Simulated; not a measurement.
# HfO₂: one atom moved over a plane, part 4 of 4

How does the energy of HfO₂ (P4_2/mnm, No. 136; 6 atoms in the cell) change over two coordinates at once? A grid of runs gives the map.

DFT PBEsol, scalar-relativistic, plane waves, PAW.

## (9) Grid point (−0.552 Å, −0.138 Å)

input.yaml

```yaml
crystal:
  lattice:
    - [4.8309714453, 0.0, 0.0]
    - [0.0, 4.8309714453, 0.0]
    - [0.0, 0.0, 3.2100772211]
  atoms:
    - { symbol: Hf, position: [-0.0807959533, -0.0807959533, -0.04298962] }
    - { symbol: Hf, position: [0.5, 0.5, 0.5] }
    - { symbol: O, position: [0.1949717253, 0.8050282747, 0.5] }
    - { symbol: O, position: [0.3050282747, 0.3050282747, 0.0] }
    - { symbol: O, position: [0.6949717253, 0.6949717253, 0.0] }
    - { symbol: O, position: [0.8050282747, 0.1949717253, 0.5] }
basis:
  ecutwfc: 420
kpoints:
  mp_grid: { grid: [6, 6, 8] }
hamiltonian:
  xc: pbesol
  pseudopotentials: { kind: paw, paw: { folder: soft_1 } }
scf:
  occupations: { method: gaussian, width: 0.05 }
output:
  forces: true
  stress: true
  eigenvalues: true
```

Launch:

```
> dft run input.yaml --threads 2 --pin off --max-ram 4096MiB --backend cpu --events-out ev --progress --plain --runs-dir out
```

The log of the run, shortened:

```text
Warning: <dir> the record states the generating functional pbe (its physics header spells it `PBE`), which answers neither for hamiltonian.xc's functional nor for the pbesol family's — results may be inconsistent (PPs are generated against a specific XC)
[...]
Warning: RAYON_NUM_THREADS=2 ignored (pool sized by the plan → 2); use --threads N
[...]
Pseudopotentials: kind: paw
Pseudopotential: Hf, paw, valence charge 26, recommended cutoff 420 eV (normal), <dir>
Pseudopotential: O, paw, valence charge 6, recommended cutoff 420 eV (normal), <dir>
Functional definition: PBEsol
[...]
--- Forces (eV/Å), atoms counted from 1 ---
  atom   1  Hf    21.60791225    21.60791225    -0.74672825
  atom   2  Hf    -4.61157262    -4.61157262    -0.11544090
  atom   3  O     -0.76931915    -0.73132364    -0.53705694
  atom   4  O      1.45359877     1.45359877     0.00213676
  atom   5  O    -16.94941277   -16.94941277     1.93414738
  atom   6  O     -0.73132364    -0.76931915    -0.53705694
[...]
--- Stress (GPa, compression-positive) ---
       40.830761      48.821667      -5.120213
       48.821667      40.830761      -5.120213
       -5.120214      -5.120214       1.860731
  P = ⅓ Tr σ = 27.8408 GPa (278.408 kbar)
--- Band table (eV; the first three rows and the last of 89) ---
[...]
```

Run time: 14 s. Hardware: 2 threads of Intel Xeon Platinum 8488C (Sapphire Rapids), shared host; peak memory 0.53 GiB.

Energy on the map's scale: 5.4 eV.

## (10) The run at (0.000 Å, −0.138 Å)

input.yaml: that of step 9 with these lines changed.

```diff
@@ -6,3 +6,3 @@
   atoms:
-    - { symbol: Hf, position: [-0.0807959533, -0.0807959533, -0.04298962] }
+    - { symbol: Hf, position: [0.0, 0.0, -0.04298962] }
     - { symbol: Hf, position: [0.5, 0.5, 0.5] }
```

Launch:

```
> dft run input.yaml --threads 2 --pin off --max-ram 4096MiB --backend cpu --events-out ev --progress --plain --runs-dir out
```

The log of the run, shortened:

```text
[...]
SCF converged after 11 iterations
Free energy (F): -33451.704251 eV
[...]
E sigma→0 (E₀):  -33451.704251 eV
Fermi energy:    13.256275 eV
[...]
--- Forces (eV/Å), atoms counted from 1 ---
  atom   1  Hf     0.00000000     0.00000000     1.25384951
  atom   2  Hf    -0.00000000     0.00000000    -0.06159499
  atom   3  O      0.21527739    -0.21527739    -0.57543771
  atom   4  O     -0.01402291    -0.01402291    -0.02073997
  atom   5  O      0.01402291     0.01402291    -0.02073997
  atom   6  O     -0.21527739     0.21527739    -0.57543771
[...]
--- Stress (GPa, compression-positive) ---
        0.926643      -1.219701       0.000000
       -1.219701       0.926643       0.000000
        0.000000       0.000000       1.967367
  P = ⅓ Tr σ = 1.2736 GPa (12.736 kbar)
--- Band table (eV; the first three rows and the last of 65) ---
[...]
```

Run time: 9.5 s. Hardware: 2 threads of Intel Xeon Platinum 8488C (Sapphire Rapids), shared host; peak memory 0.49 GiB.

On the map this point reads 0.08 eV.

## (11) The run at (0.000 Å, −0.414 Å)

input.yaml: that of step 10 with these lines changed.

```diff
@@ -6,3 +6,3 @@
   atoms:
-    - { symbol: Hf, position: [0.0, 0.0, -0.04298962] }
+    - { symbol: Hf, position: [0.0, 0.0, -0.1289688601] }
     - { symbol: Hf, position: [0.5, 0.5, 0.5] }
```

Launch:

```
> dft run input.yaml --threads 2 --pin off --max-ram 4096MiB --backend cpu --events-out ev --progress --plain --runs-dir out
```

The log of the run, shortened:

```text
[...]
SCF converged after 11 iterations
Free energy (F): -33450.636887 eV
[...]
E sigma→0 (E₀):  -33450.636887 eV
Fermi energy:    13.168632 eV
[...]
--- Forces (eV/Å), atoms counted from 1 ---
  atom   1  Hf     0.00000000     0.00000000     7.64449845
  atom   2  Hf    -0.00000000     0.00000000    -0.19929579
  atom   3  O      2.42556787    -2.42556787    -3.52749778
  atom   4  O     -0.11602839    -0.11602839    -0.19504892
  atom   5  O      0.11602839     0.11602839    -0.19504892
  atom   6  O     -2.42556787     2.42556787    -3.52749778
[...]
--- Stress (GPa, compression-positive) ---
       10.261165     -12.266918       0.000000
      -12.266918      10.261165      -0.000000
        0.000000      -0.000000      16.392498
  P = ⅓ Tr σ = 12.3049 GPa (123.049 kbar)
--- Band table (eV; the first three rows and the last of 65) ---
[...]
```

Run time: 12 s. Hardware: 2 threads of Intel Xeon Platinum 8488C (Sapphire Rapids), shared host; peak memory 0.49 GiB.

That is 1.1 eV from the zero.

## (12) Point (−0.552 Å, −0.552 Å)

input.yaml: that of step 11 with these lines changed.

```diff
@@ -6,3 +6,3 @@
   atoms:
-    - { symbol: Hf, position: [0.0, 0.0, -0.1289688601] }
+    - { symbol: Hf, position: [-0.0807959533, -0.0807959533, -0.1719584801] }
     - { symbol: Hf, position: [0.5, 0.5, 0.5] }
```

Launch:

```
> dft run input.yaml --threads 2 --pin off --max-ram 4096MiB --backend cpu --events-out ev --progress --plain --runs-dir out
```

The log of the run, shortened:

```text
[...]
SCF converged after 11 iterations
Free energy (F): -33446.179663 eV
[...]
E sigma→0 (E₀):  -33446.179663 eV
Fermi energy:    12.587509 eV
[...]
--- Forces (eV/Å), atoms counted from 1 ---
  atom   1  Hf    13.35276980    13.35276980     3.63301445
  atom   2  Hf    -4.27098557    -4.27098557    -0.42704836
  atom   3  O      3.38943678    -2.65925415    -3.96481967
  atom   4  O      0.98970866     0.98970866    -0.13636852
  atom   5  O    -10.80168094   -10.80168094     4.85997686
  atom   6  O     -2.65925415     3.38943678    -3.96481967
[...]
--- Stress (GPa, compression-positive) ---
       42.431589      20.571403     -17.753703
       20.571403      42.431589     -17.753703
      -17.753705     -17.753705      20.437213
  P = ⅓ Tr σ = 35.1001 GPa (351.001 kbar)
--- Band table (eV; the first three rows and the last of 89) ---
[...]
```

Wall time 15 s (2 threads of Intel Xeon Platinum 8488C (Sapphire Rapids), shared host); peak memory 0.53 GiB.

On the map this point reads 5.6 eV.

## (13) The run at (0.000 Å, −0.276 Å)

input.yaml: that of step 12 with these lines changed.

```diff
@@ -6,3 +6,3 @@
   atoms:
-    - { symbol: Hf, position: [-0.0807959533, -0.0807959533, -0.1719584801] }
+    - { symbol: Hf, position: [0.0, 0.0, -0.0859792401] }
     - { symbol: Hf, position: [0.5, 0.5, 0.5] }
```

Launch:

```
> dft run input.yaml --threads 2 --pin off --max-ram 4096MiB --backend cpu --events-out ev --progress --plain --runs-dir out
```

The log of the run, shortened:

```text
Warning: <dir> the record states the generating functional pbe (its physics header spells it `PBE`), which answers neither for hamiltonian.xc's functional nor for the pbesol family's — results may be inconsistent (PPs are generated against a specific XC)
[...]
Warning: RAYON_NUM_THREADS=2 ignored (pool sized by the plan → 2); use --threads N
[...]
Pseudopotentials: kind: paw
Pseudopotential: Hf, paw, valence charge 26, recommended cutoff 420 eV (normal), <dir>
Pseudopotential: O, paw, valence charge 6, recommended cutoff 420 eV (normal), <dir>
Functional definition: PBEsol
[...]
--- Forces (eV/Å), atoms counted from 1 ---
  atom   1  Hf     0.00000000     0.00000000     3.57166834
  atom   2  Hf    -0.00000000     0.00000000    -0.12871159
  atom   3  O      0.94579630    -0.94579630    -1.63859821
  atom   4  O     -0.05479448    -0.05479448    -0.08290263
  atom   5  O      0.05479448     0.05479448    -0.08290263
  atom   6  O     -0.94579630     0.94579630    -1.63859821
[...]
--- Stress (GPa, compression-positive) ---
        4.028837      -5.088561       0.000000
       -5.088561       4.028837      -0.000000
        0.000000      -0.000000       7.658396
  P = ⅓ Tr σ = 5.2387 GPa (52.387 kbar)
--- Band table (eV; the first three rows and the last of 65) ---
[...]
```

Run time: 9.9 s. Hardware: 2 threads of Intel Xeon Platinum 8488C (Sapphire Rapids), shared host; peak memory 0.49 GiB.

On the map this point reads 0.40 eV.

## (14) All points together

36 points were computed, 85 more follow by symmetry. Energies in eV, from the relaxed crystal:

```
shift of Hf1 along [0 0 1] (Å) ↓, shift of Hf1 along [1 1 0] (Å) →  −0.690  −0.552  −0.414  −0.276  −0.138  0.000  0.138  0.276  0.414  0.552  0.690
                                                             0.690     8.9     6.4     5.3     4.9     5.0    5.0    5.0    4.9    5.3    6.4    8.9
                                                             0.552     9.3     5.6     3.8     2.9     2.7    2.6    2.7    2.9    3.8    5.6    9.3
                                                             0.414    10.0     5.3     2.9     1.7     1.3    1.1    1.3    1.7    2.9    5.3   10.0
                                                             0.276    10.7     5.3     2.5     1.1     0.6    0.4    0.6    1.1    2.5    5.3   10.7
                                                             0.138    11.4     5.4     2.4     0.9     0.3    0.1    0.3    0.9    2.4    5.4   11.4
                                                             0.000    11.6     5.5     2.3     0.8     0.2    0.0    0.2    0.8    2.3    5.5   11.6
                                                            −0.138    11.4     5.4     2.4     0.9     0.3    0.1    0.3    0.9    2.4    5.4   11.4
                                                            −0.276    10.7     5.3     2.5     1.1     0.6    0.4    0.6    1.1    2.5    5.3   10.7
                                                            −0.414    10.0     5.3     2.9     1.7     1.3    1.1    1.3    1.7    2.9    5.3   10.0
                                                            −0.552     9.3     5.6     3.8     2.9     2.7    2.6    2.7    2.9    3.8    5.6    9.3
                                                            −0.690     8.9     6.4     5.3     4.9     5.0    5.0    5.0    4.9    5.3    6.4    8.9
```

The pressure (GPa) at each point:

```
shift of Hf1 along [0 0 1] (Å) ↓, shift of Hf1 along [1 1 0] (Å) →  −0.690  −0.552  −0.414  −0.276  −0.138  0.000  0.138  0.276  0.414  0.552  0.690
                                                             0.690    50.2    41.2    37.3    36.4    36.7   37.0   36.7   36.4   37.3   41.2   50.2
                                                             0.552    49.1    35.1    27.7    24.3    23.1   22.8   23.1   24.3   27.7   35.1   49.1
                                                             0.414    49.5    31.1    20.7    15.3    12.9   12.3   12.9   15.3   20.7   31.1   49.5
                                                             0.276    50.7    28.9    16.2     9.4     6.2    5.2    6.2    9.4   16.2   28.9   50.7
                                                             0.138    51.9    27.8    13.8     6.1     2.3    1.3    2.3    6.1   13.8   27.8   51.9
                                                             0.000    52.3    27.6    13.0     5.0     1.1    0.0    1.1    5.0   13.0   27.6   52.3
                                                            −0.138    51.9    27.8    13.8     6.1     2.3    1.3    2.3    6.1   13.8   27.8   51.9
                                                            −0.276    50.7    28.9    16.2     9.4     6.2    5.2    6.2    9.4   16.2   28.9   50.7
                                                            −0.414    49.5    31.1    20.7    15.3    12.9   12.3   12.9   15.3   20.7   31.1   49.5
                                                            −0.552    49.1    35.1    27.7    24.3    23.1   22.8   23.1   24.3   27.7   35.1   49.1
                                                            −0.690    50.2    41.2    37.3    36.4    36.7   37.0   36.7   36.4   37.3   41.2   50.2
```

## (15) Outcome

What follows sums up all 4 parts. Changes of volume or cell count from the first structure of part 1.

| quantity | value |
| --- | --- |
| relaxed cell | a = 4.831 Å, b = 4.831 Å, c = 3.210 Å, α = 90.00°, β = 90.00°, γ = 90.00° |
| space group (0.01 Å) | P4_2/mnm (No. 136) |
| volume | 12.49 Å³/atom |
| lowest point | (0.000 Å, 0.000 Å), 0.0 eV |
| highest computed point | (−0.690 Å, 0.000 Å), 11.6 eV above the lowest |
| pressure (GPa) | 0.0 at (0.000 Å, 0.000 Å) to 52.3 at (−0.690 Å, 0.000 Å); 0.0 at the lowest point |
| time for all points | 8.3 min on 2 threads, shared host |

In words: Relaxation raised the volume by 0.9 %. The lowest computed point is at (0.000 Å, 0.000 Å), which is the relaxed crystal itself. The grid shows no well of another kind. The highest computed point, (−0.690 Å, 0.000 Å), lies 11.6 eV above the lowest. Near the minimum the curvatures are about 7.4 and 17 eV/Å² along the soft and the stiff direction. A rigid map gives upper bounds: relaxing the other coordinates can only lower a point. The host is rigid and the atom is kept to this plane, so wells and barriers of the map are not those of diffusion. These runs have no spin-orbit coupling; with Hf it would split and shift bands. Where forces pass 15 eV/Å atoms stand far too close, the PAW spheres overlap strongly and those numbers are rough.
